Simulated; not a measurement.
# C5H16BNSi: a spread of methods and bases, part 2 of 2

Gaussian basis; the settings change from run to run. Earlier steps stand in the parts before.

### Step 7. B97M-V/def2-mTZVP

This run has finite nuclei, high accuracy.

The input, in.yaml:

```yaml
crystal:
  periodic: [false, false, false]
  atoms:
    - {symbol: B, position_ang: [0.841402, -1.437406, -1.530624]}
    - {symbol: N, position_ang: [-0.003373, -0.876169, -0.576464]}
    - {symbol: C, position_ang: [-0.890885, -1.730191, 0.210681]}
    - {symbol: C, position_ang: [-0.334701, -2.047039, 1.586796]}
    - {symbol: Si, position_ang: [0.086730, 0.864979, -0.247439]}
    - {symbol: C, position_ang: [0.087003, 1.808203, -1.858376]}
    - {symbol: C, position_ang: [-1.418826, 1.368297, 0.744848]}
    - {symbol: C, position_ang: [1.643061, 1.240092, 0.716688]}
    - {symbol: H, position_ang: [0.803174, -2.618334, -1.746638]}
    - {symbol: H, position_ang: [1.607391, -0.734183, -2.129979]}
    - {symbol: H, position_ang: [-1.871185, -1.253855, 0.309509]}
    - {symbol: H, position_ang: [-1.044079, -2.659341, -0.343698]}
    - {symbol: H, position_ang: [-1.021647, -2.690666, 2.142038]}
    - {symbol: H, position_ang: [0.625592, -2.560599, 1.500541]}
    - {symbol: H, position_ang: [-0.177496, -1.139339, 2.174944]}
    - {symbol: H, position_ang: [-0.801835, 1.571357, -2.448611]}
    - {symbol: H, position_ang: [0.085427, 2.884514, -1.662861]}
    - {symbol: H, position_ang: [0.965191, 1.576419, -2.463374]}
    - {symbol: H, position_ang: [-1.371318, 2.442872, 0.943592]}
    - {symbol: H, position_ang: [-2.345423, 1.177837, 0.197036]}
    - {symbol: H, position_ang: [-1.483775, 0.859911, 1.709429]}
    - {symbol: H, position_ang: [2.525780, 0.929527, 0.151660]}
    - {symbol: H, position_ang: [1.732694, 2.310891, 0.920298]}
    - {symbol: H, position_ang: [1.656101, 0.711924, 1.673405]}
basis:
  gaussian: {orbitals: def2-mTZVP, nuclear_model: gaussian}
hamiltonian: {xc: {name: B97M-V}}
accuracy: high
output: {forces: true}
```

On the command line:

```sh
$ dft run in.yaml --threads 4 --pin off --events-out ev --progress --plain --max-ram 66560MiB --backend cpu
```

The log of the run:

```text
Functional definition: B97M-V
  name "B97M-V"
  cite "Mardirossian & Head-Gordon, J. Chem. Phys. 142, 074111 (2015) doi:10.1063/1.4907719"
  cite "Becke, J. Chem. Phys. 107, 8554 (1997) doi:10.1063/1.475007"
  cite "Vydrov & Van Voorhis, J. Chem. Phys. 133, 244103 (2010) doi:10.1063/1.3521275"
  # Of w^i u^j: cxij and so on, Table III.
  parameter cx00 = 1.000
  parameter cx01 = 1.308
  parameter cx02 = 1.901
  parameter cx10 = 0.416
  parameter cx11 = 3.070
  parameter css00 = 1.000
  parameter css02 = -1.855
  parameter css10 = -5.668
  parameter css32 = -20.497
  parameter css42 = -20.364
  parameter cos00 = 1.000
  parameter cos01 = 1.573
  parameter cos03 = -6.298
  parameter cos10 = 2.535
  parameter cos32 = -6.427
  parameter b = 6.0
  parameter c = 0.01
  gx(w, u) = cx00 + cx01*u + cx02*u^2 + (cx10 + cx11*u)*w
  gss(w, u) = css00 + css02*u^2 + css10*w + (css32*w^3 + css42*w^4)*u^2
  gos(w, u) = cos00 + cos01*u + cos03*u^3 + cos10*w + cos32*w^3*u^2
  exchange = spin_sum(e_x_unif_s*gx(b97_w, b97_u_x))
  correlation = spin_sum(e_c_pw_mod_same_spin*gss(b97_w, b97_u_same))
      + integral(e_c_pw_mod_opposite_spin*gos(b97_w_opposite, b97_u_opposite)) + vv10(b, c)
4467 factors; integrals over basis functions are off by at most 2.3e-8 eV
mean field evaluation 1: about -15468.3819 eV, gradient 1.0e2 eV
mean field evaluation 2: about -15438.0011 eV, gradient 1.4e2 eV
mean field evaluation 4: about -15492.6433 eV, gradient 8.2e0 eV
mean field evaluation 8: about -15492.8019 eV, gradient 6.7e-1 eV
mean field evaluation 16: about -15492.8030 eV, gradient 1.1e-4 eV
mean field -15492.80295106 eV, -569.3500070526 hartree, gradient 6.8e-8 eV, S^2 0.000000; 0 other end points of the search recorded, 0 dependent functions left out
the calculation of the forces begins
reference -15492.80296006 eV, -569.3500073833 hartree; 36, 36 occupied and 167, 167 virtual orbitals, 4467 factors
Total energy: -15492.80296006 eV, -569.3500073833 hartree
Atom 0 at     0.841402    -1.437406    -1.530624 Å, force    -0.009333    -0.066154     0.005306 eV/Å
Atom 1 at    -0.003373    -0.876169    -0.576464 Å, force     0.108685    -0.000710    -0.097832 eV/Å
Atom 2 at    -0.890885    -1.730191     0.210681 Å, force    -0.115450    -0.139236     0.086073 eV/Å
Atom 3 at    -0.334701    -2.047039     1.586796 Å, force    -0.020381    -0.001221    -0.070175 eV/Å
Atom 4 at     0.086730     0.864979    -0.247439 Å, force    -0.026629     0.137403     0.066459 eV/Å
Atom 5 at     0.087003     1.808203    -1.858376 Å, force     0.015291    -0.026903     0.035405 eV/Å
Atom 6 at    -1.418826     1.368297     0.744848 Å, force     0.038865    -0.004386    -0.029866 eV/Å
Atom 7 at     1.643061     1.240092     0.716688 Å, force    -0.031292    -0.008158    -0.034526 eV/Å
Atom 8 at     0.803174    -2.618334    -1.746638 Å, force     0.022606     0.033661    -0.017184 eV/Å
Atom 9 at     1.607391    -0.734183    -2.129979 Å, force    -0.009237    -0.042307     0.012300 eV/Å
Atom 10 at    -1.871185    -1.253855     0.309509 Å, force     0.078985    -0.070655    -0.005263 eV/Å
Atom 11 at    -1.044079    -2.659341    -0.343698 Å, force    -0.017660     0.095431     0.087027 eV/Å
Atom 12 at    -1.021647    -2.690666     2.142038 Å, force     0.091094     0.077388    -0.046102 eV/Å
Atom 13 at     0.625592    -2.560599     1.500541 Å, force    -0.102392     0.063050     0.023511 eV/Å
Atom 14 at    -0.177496    -1.139339     2.174944 Å, force    -0.003202    -0.094042    -0.038083 eV/Å
Atom 15 at    -0.801835     1.571357    -2.448611 Å, force     0.114211     0.065901     0.012216 eV/Å
Atom 16 at     0.085427     2.884514    -1.662861 Å, force    -0.003138    -0.102386    -0.087738 eV/Å
Atom 17 at     0.965191     1.576419    -2.463374 Å, force    -0.127146     0.074664     0.023021 eV/Å
Atom 18 at    -1.371318     2.442872     0.943592 Å, force    -0.065275    -0.119577     0.014013 eV/Å
Atom 19 at    -2.345423     1.177837     0.197036 Å, force     0.061067     0.043573     0.108958 eV/Å
Atom 20 at    -1.483775     0.859911     1.709429 Å, force    -0.050410     0.079947    -0.085087 eV/Å
Atom 21 at     2.525780     0.929527     0.151660 Å, force    -0.051505     0.052634     0.109350 eV/Å
Atom 22 at     1.732694     2.310891     0.920298 Å, force     0.049321    -0.121522     0.009455 eV/Å
Atom 23 at     1.656101     0.711924     1.673405 Å, force     0.052924     0.073605    -0.081236 eV/Å
Dipole moment:    -0.217712     0.175893     0.276337 e Å
```

Wall time 62 s (4 threads of AMD EPYC 7R13, shared host); peak memory 1.9 GiB.

Largest force 0.200 eV/Å, dipole 1.89 D.

### Step 8. B2PLYP/ANO-RCC-VTZP

Set apart from the defaults: the search for lower states set to off.

Changes to in.yaml since step 7:

```diff
@@ -28,5 +28,4 @@
 basis:
-  gaussian: {orbitals: def2-mTZVP, nuclear_model: gaussian}
-hamiltonian: {xc: {name: B97M-V}}
-accuracy: high
-output: {forces: true}
+  gaussian: {orbitals: ANO-RCC-VTZP}
+hamiltonian: {xc: {name: B2PLYP}}
+scf: {lower_state_search: off}
```

On the command line:

```sh
$ dft run in.yaml --threads 4 --pin off --events-out ev --progress --plain --max-ram 66560MiB --backend cuda --devices 0, --max-vram 37GiB
```

The log of the run:

```text
Functional definition: B2PLYP
  name "B2PLYP"
  cite "Grimme, J. Chem. Phys. 124, 034108 (2006) doi:10.1063/1.2148954"
  cite "Becke, Phys. Rev. A 38, 3098 (1988) doi:10.1103/PhysRevA.38.3098"
  cite "Lee, Yang & Parr, Phys. Rev. B 37, 785 (1988) doi:10.1103/PhysRevB.37.785"
  parameter a = 0.53
  parameter c = 0.27
  exchange = (1 - a)*b88_x + a*exact_x
  correlation = (1 - c)*lyp_c + c*(mp2_os + mp2_ss)
these checks for a lower state are left out or cut short: stability, starts, cluster_reference, orbital_swaps, neighbouring_geometries, increment
2638 factors; integrals over basis functions are off by at most 1.3e-3 eV
mean field evaluation 1: about -15479.3501 eV, gradient 7.9e1 eV
mean field evaluation 2: about -15480.0156 eV, gradient 7.8e1 eV
mean field evaluation 4: about -15493.1281 eV, gradient 1.2e1 eV
mean field evaluation 8: about -15493.4280 eV, gradient 7.9e-1 eV
mean field evaluation 16: about -15493.4293 eV, gradient 2.2e-4 eV
mean field -15493.42933952 eV, -569.3730264037 hartree, gradient 1.8e-6 eV, S^2 0.000000; 0 other end points of the search recorded, 0 dependent functions left out
12 core orbitals not correlated: weight in the atoms' cores, before any rotation towards them, 1.000 or more for the frozen orbitals, at most 0.000 for the correlated occupied ones
reference -15493.42960572 eV, -569.3730361865 hartree; 24, 24 occupied and 432, 432 virtual orbitals, 2638 factors
second order -44.23426991 eV of doubles, -0.00000000 eV of singles
Total energy: -15505.37285860 eV, -569.8119426343 hartree
Relativity: scalar
Checks for a lower state left out: stability, starts, cluster_reference, orbital_swaps, neighbouring_geometries, increment
```

Run time: 12 s. Hardware: 1 × H100 (card shared with other runs) with 4 threads of AMD EPYC 7R13, shared host; peak host memory 3.4 GiB.

### Step 9. SVWN5/ANO-RCC-VTZP

Set apart from the defaults: unrestricted orbitals, atoms shaken by 0.03 Å.

The input, in.yaml:

```yaml
crystal:
  periodic: [false, false, false]
  atoms:
    - {symbol: B, position_ang: [0.839794, -1.450761, -1.531619]}
    - {symbol: N, position_ang: [0.001246, -0.850761, -0.557074]}
    - {symbol: C, position_ang: [-0.894308, -1.766179, 0.171079]}
    - {symbol: C, position_ang: [-0.340474, -2.010264, 1.592376]}
    - {symbol: Si, position_ang: [0.111310, 0.852311, -0.238819]}
    - {symbol: C, position_ang: [0.154575, 1.838228, -1.839998]}
    - {symbol: C, position_ang: [-1.430241, 1.431139, 0.698368]}
    - {symbol: C, position_ang: [1.629654, 1.240848, 0.705976]}
    - {symbol: H, position_ang: [0.799825, -2.585727, -1.754742]}
    - {symbol: H, position_ang: [1.619786, -0.730873, -2.115087]}
    - {symbol: H, position_ang: [-1.920031, -1.245539, 0.295124]}
    - {symbol: H, position_ang: [-1.021549, -2.658831, -0.299320]}
    - {symbol: H, position_ang: [-1.036411, -2.675592, 2.117741]}
    - {symbol: H, position_ang: [0.579686, -2.568662, 1.463386]}
    - {symbol: H, position_ang: [-0.119728, -1.171577, 2.197870]}
    - {symbol: H, position_ang: [-0.891314, 1.601910, -2.462934]}
    - {symbol: H, position_ang: [0.090589, 2.915638, -1.632119]}
    - {symbol: H, position_ang: [0.924474, 1.599872, -2.482625]}
    - {symbol: H, position_ang: [-1.360793, 2.507408, 0.974203]}
    - {symbol: H, position_ang: [-2.403364, 1.153606, 0.171781]}
    - {symbol: H, position_ang: [-1.481769, 0.871597, 1.722585]}
    - {symbol: H, position_ang: [2.525765, 0.918750, 0.115617]}
    - {symbol: H, position_ang: [1.711950, 2.301634, 0.947982]}
    - {symbol: H, position_ang: [1.645871, 0.765125, 1.717405]}
basis:
  gaussian: {orbitals: ANO-RCC-VTZP}
magnetization: {spin_polarized: true, initial_magnetization: 0}
hamiltonian: {xc: {name: SVWN5}}
output: {forces: true}
```

Same command.

The log of the run:

```text
Functional definition: SVWN5
  name "SVWN5"
  cite "Dirac, Proc. Camb. Phil. Soc. 26, 376 (1930) doi:10.1017/S0305004100016108"
  cite "Slater, Phys. Rev. 81, 385 (1951) doi:10.1103/PhysRev.81.385"
  cite "Vosko, Wilk & Nusair, Can. J. Phys. 58, 1200 (1980) doi:10.1139/p80-159"
  exchange = slater_x
  correlation = vwn5_c
2849 factors; their error is unknown
mean field evaluation 1: about -15374.4286 eV, gradient 9.1e1 eV
mean field evaluation 2: about -15290.0601 eV, gradient 1.5e2 eV
mean field evaluation 4: about -15410.2289 eV, gradient 1.7e1 eV
mean field evaluation 8: about -15411.4604 eV, gradient 2.8e-1 eV
mean field evaluation 16: about -15411.3894 eV, gradient 8.2e-4 eV
mean field -15411.38937478 eV, -566.3581133084 hartree, gradient 3.4e-5 eV, S^2 0.000000; 0 other end points of the search recorded, 0 dependent functions left out
the calculation of the forces begins
reference -15411.38946484 eV, -566.3581166178 hartree; 36, 36 occupied and 432, 432 virtual orbitals, 2849 factors
Total energy: -15411.38946484 eV, -566.3581166178 hartree
Relativity: scalar
Atom 0 at     0.839794    -1.450761    -1.531619 Å, force    -0.263876     2.065991     0.814259 eV/Å
Atom 1 at     0.001246    -0.850761    -0.557074 Å, force     0.164705    -2.247550    -1.104572 eV/Å
Atom 2 at    -0.894308    -1.766179     0.171079 Å, force    -0.267194     4.909778     3.166058 eV/Å
Atom 3 at    -0.340474    -2.010264     1.592376 Å, force    -0.845793    -1.632986    -1.673143 eV/Å
Atom 4 at     0.111310     0.852311    -0.238819 Å, force    -0.896887     1.315767    -0.318271 eV/Å
Atom 5 at     0.154575     1.838228    -1.839998 Å, force    -4.639827    -0.422599     0.382935 eV/Å
Atom 6 at    -1.430241     1.431139     0.698368 Å, force    -0.340068    -1.415605     1.202720 eV/Å
Atom 7 at     1.629654     1.240848     0.705976 Å, force     0.669304    -0.521610     0.682493 eV/Å
Atom 8 at     0.799825    -2.585727    -1.754742 Å, force    -0.153751    -1.193057    -0.145035 eV/Å
Atom 9 at     1.619786    -0.730873    -2.115087 Å, force    -0.019264    -0.019406    -0.004600 eV/Å
Atom 10 at    -1.920031    -1.245539     0.295124 Å, force     1.066471    -0.698630    -0.301364 eV/Å
Atom 11 at    -1.021549    -2.658831    -0.299320 Å, force    -0.262029    -2.709239    -1.763972 eV/Å
Atom 12 at    -1.036411    -2.675592     2.117741 Å, force    -0.086182    -0.003828     0.256660 eV/Å
Atom 13 at     0.579686    -2.568662     1.463386 Å, force     0.606300    -0.288160     0.059988 eV/Å
Atom 14 at    -0.119728    -1.171577     2.197870 Å, force     0.047235     1.426166     0.553300 eV/Å
Atom 15 at    -0.891314     1.601910    -2.462934 Å, force     2.384996     0.446007     1.447185 eV/Å
Atom 16 at     0.090589     2.915638    -1.632119 Å, force     0.218549     0.038808     0.028603 eV/Å
Atom 17 at     0.924474     1.599872    -2.482625 Å, force     2.038490    -0.472567    -1.566509 eV/Å
Atom 18 at    -1.360793     2.507408     0.974203 Å, force    -0.204955    -0.354827    -0.378210 eV/Å
Atom 19 at    -2.403364     1.153606     0.171781 Å, force     0.978670     0.587901     0.423487 eV/Å
Atom 20 at    -1.481769     0.871597     1.722585 Å, force     0.082674     0.722903    -1.384463 eV/Å
Atom 21 at     2.525765     0.918750     0.115617 Å, force    -0.393853     0.177742     0.441955 eV/Å
Atom 22 at     1.711950     2.301634     0.947982 Å, force     0.043896     0.436366    -0.275070 eV/Å
Atom 23 at     1.645871     0.765125     1.717405 Å, force     0.072389    -0.147363    -0.544431 eV/Å
Dipole moment:    -0.179020     0.079855     0.297587 e Å
```

Run time: 10 s. Hardware: 1 × H100 (card shared with other runs) with 4 threads of AMD EPYC 7R13, shared host; peak host memory 1.5 GiB.

Largest force 5.848 eV/Å, dipole 1.71 D, ⟨S²⟩ 0.000.

### Step 10. BLYP/def2-TZVP

Set apart from the defaults: unrestricted orbitals, density fitting with def2-universal-jkfit, D3(BJ) dispersion.

The input, in.yaml:

```yaml
crystal:
  periodic: [false, false, false]
  atoms:
    - {symbol: B, position_ang: [0.841402, -1.437406, -1.530624]}
    - {symbol: N, position_ang: [-0.003373, -0.876169, -0.576464]}
    - {symbol: C, position_ang: [-0.890885, -1.730191, 0.210681]}
    - {symbol: C, position_ang: [-0.334701, -2.047039, 1.586796]}
    - {symbol: Si, position_ang: [0.086730, 0.864979, -0.247439]}
    - {symbol: C, position_ang: [0.087003, 1.808203, -1.858376]}
    - {symbol: C, position_ang: [-1.418826, 1.368297, 0.744848]}
    - {symbol: C, position_ang: [1.643061, 1.240092, 0.716688]}
    - {symbol: H, position_ang: [0.803174, -2.618334, -1.746638]}
    - {symbol: H, position_ang: [1.607391, -0.734183, -2.129979]}
    - {symbol: H, position_ang: [-1.871185, -1.253855, 0.309509]}
    - {symbol: H, position_ang: [-1.044079, -2.659341, -0.343698]}
    - {symbol: H, position_ang: [-1.021647, -2.690666, 2.142038]}
    - {symbol: H, position_ang: [0.625592, -2.560599, 1.500541]}
    - {symbol: H, position_ang: [-0.177496, -1.139339, 2.174944]}
    - {symbol: H, position_ang: [-0.801835, 1.571357, -2.448611]}
    - {symbol: H, position_ang: [0.085427, 2.884514, -1.662861]}
    - {symbol: H, position_ang: [0.965191, 1.576419, -2.463374]}
    - {symbol: H, position_ang: [-1.371318, 2.442872, 0.943592]}
    - {symbol: H, position_ang: [-2.345423, 1.177837, 0.197036]}
    - {symbol: H, position_ang: [-1.483775, 0.859911, 1.709429]}
    - {symbol: H, position_ang: [2.525780, 0.929527, 0.151660]}
    - {symbol: H, position_ang: [1.732694, 2.310891, 0.920298]}
    - {symbol: H, position_ang: [1.656101, 0.711924, 1.673405]}
basis:
  gaussian: {orbitals: def2-TZVP, fitting: {mean_field: def2-universal-jkfit}}
magnetization: {spin_polarized: true, initial_magnetization: 0}
hamiltonian: {xc: {name: BLYP}, dispersion: d3bj}
```

Same command.

The log of the run:

```text
Functional definition: BLYP
  name "BLYP"
  cite "Becke, Phys. Rev. A 38, 3098 (1988) doi:10.1103/PhysRevA.38.3098"
  cite "Lee, Yang & Parr, Phys. Rev. B 37, 785 (1988) doi:10.1103/PhysRevB.37.785"
  parameter beta = 0.0042
  parameter a = 0.04918
  parameter b = 0.132
  parameter c = 0.2533
  parameter d = 0.349
  exchange = b88_x(beta = beta)
  correlation = lyp_c(a = a, b = b, c = c, d = d)
943 factors; integrals over basis functions are off by at most 4.0e-1 eV
mean field evaluation 1: about -15452.1310 eV, gradient 9.4e1 eV
mean field evaluation 2: about -15370.9823 eV, gradient 1.5e2 eV
mean field evaluation 4: about -15489.9971 eV, gradient 1.5e1 eV
mean field evaluation 8: about -15490.9568 eV, gradient 3.0e-1 eV
mean field evaluation 16: about -15490.9572 eV, gradient 1.8e-4 eV
mean field -15490.95722106 eV, -569.2821777260 hartree, gradient 3.3e-5 eV, S^2 0.000000; 0 other end points of the search recorded, 0 dependent functions left out
reference -15490.95774261 eV, -569.2821968927 hartree; 36, 36 occupied and 314, 314 virtual orbitals, 943 factors
Total energy: -15492.30748638 eV, -569.3317990612 hartree
```

It took 2.3 s on 1 × H100 (card shared with other runs) with 4 threads of AMD EPYC 7R13, shared host; peak host memory 1.2 GiB.

⟨S²⟩ 0.000.

### Step 11. The runs in one table

```tsv
level	charge	multiplicity	geometry	functions	energy (eV)	time
wB97X/x2c-TZVPPall	0	1	relaxed	483	-15513.642	22 s
PBE-QIDH/ANO-RCC-VTZP	0	1	relaxed, point charge	468	-15499.857	23 s
PBE-QIDH/STO-3G	0	1	relaxed	60	-15287.539	0.91 s
PBE-QIDH/STO-3G	0	1	scaled	60	-15286.275	3.5 s
SVWN5/cc-pVDZ	1	2	shaken	196	-15365.431	7 s
B97M-V/def2-mTZVP	0	1	relaxed	203	-15492.803	62 s
B2PLYP/ANO-RCC-VTZP	0	1	relaxed	468	-15505.373	12 s
SVWN5/ANO-RCC-VTZP	0	1	shaken	468	-15411.389	10 s
BLYP/def2-TZVP	0	1	relaxed	350	-15492.307	2.3 s
```

### Step 12. Outcome

This closing draws on all 2 parts.

```
                                         quantity                    value
                                             runs                        9
                                         quickest  PBE-QIDH/STO-3G, 0.91 s
                                          slowest  B97M-V/def2-mTZVP, 62 s
spread of total energies, same state and geometry                 226.1 eV
```

What this shows: B97M-V/def2-mTZVP took 68 times as long as PBE-QIDH/STO-3G. The jobs differ in tasks and options as well as level. The totals spread over 226 eV; they can't be compared across methods or bases. Some of these runs are scalar-relativistic and others not, which shifts the totals of all-electron atoms past neon by several eV an atom and more; core potentials, where a basis has them, take the core out of the total altogether. At the PBE0-D4/def2-TZVP geometry and in the same state, the sound runs without point charges leave forces up to 0.20 eV/Å (B97M-V/def2-mTZVP), against 5.8 eV/Å where the atoms were moved.
